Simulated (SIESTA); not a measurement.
Crystal: RuW.

```xyz
2
Lattice="2.7668 0.0000 0.0000 -1.3834 2.3961 0.0000 0.0000 0.0000 4.4622" Properties=species:S:1:pos:R:3 pbc="T T T"
W     1.3834    0.7987    0.0000
Ru    0.0000    0.0000    2.2311
```

The cell comes from a database or a generator and needn't be the stable form of this composition.

Base run:

* Program: SIESTA 5.4.2
* Functional: PBEsol
* Potentials or basis: PseudoDojo 0.4 standard (PBEsol files)
* Basis: DZP (energy shift 0.003 Ry; two zetas on semicore shells)
* Grid cutoff: 800 Ry
* Energy shift: 0.003 Ry
* k mesh: 8 × 8 × 4
* Occupations: fermi-dirac, width 0.05 eV
* Spin: no spin polarisation

Its results: band gap on the k mesh none (metal or under the smearing width); pressure -2.5 GPa.

Q: The run is repeated on the same cell with these changes: potentials or basis from PseudoDojo 0.4 standard (PBEsol files) to PseudoDojo 0.4 standard (PBEsol files, fully relativistic); spin from no spin polarisation to non-collinear spin, zero start, spin-orbit coupling. What comes out?

A: Band gap on the k mesh none (metal or under the smearing width); pressure -3.6 GPa; net moment 0.00 μB per cell.

Caveats: short orbitals over semicore shells can move pressures by several GPa; the basis of atomic orbitals isn't converged, which shifts pressures, moduli and gaps; spin-orbit coupling is left out, which moves the levels of the heavy elements (some runs).

Wall times with 2 atoms in the input: PBEsol band structure, 93 s; PBEsol band structure with spin-orbit coupling, 3.9 min. They ran on one thread of Intel Xeon 6975P-C (Granite Rapids). Launch command: `siesta RuW.fdf > RuW.out 2>&1`. Each time covers all that its run computed. The hosts were shared, so the times are rough.
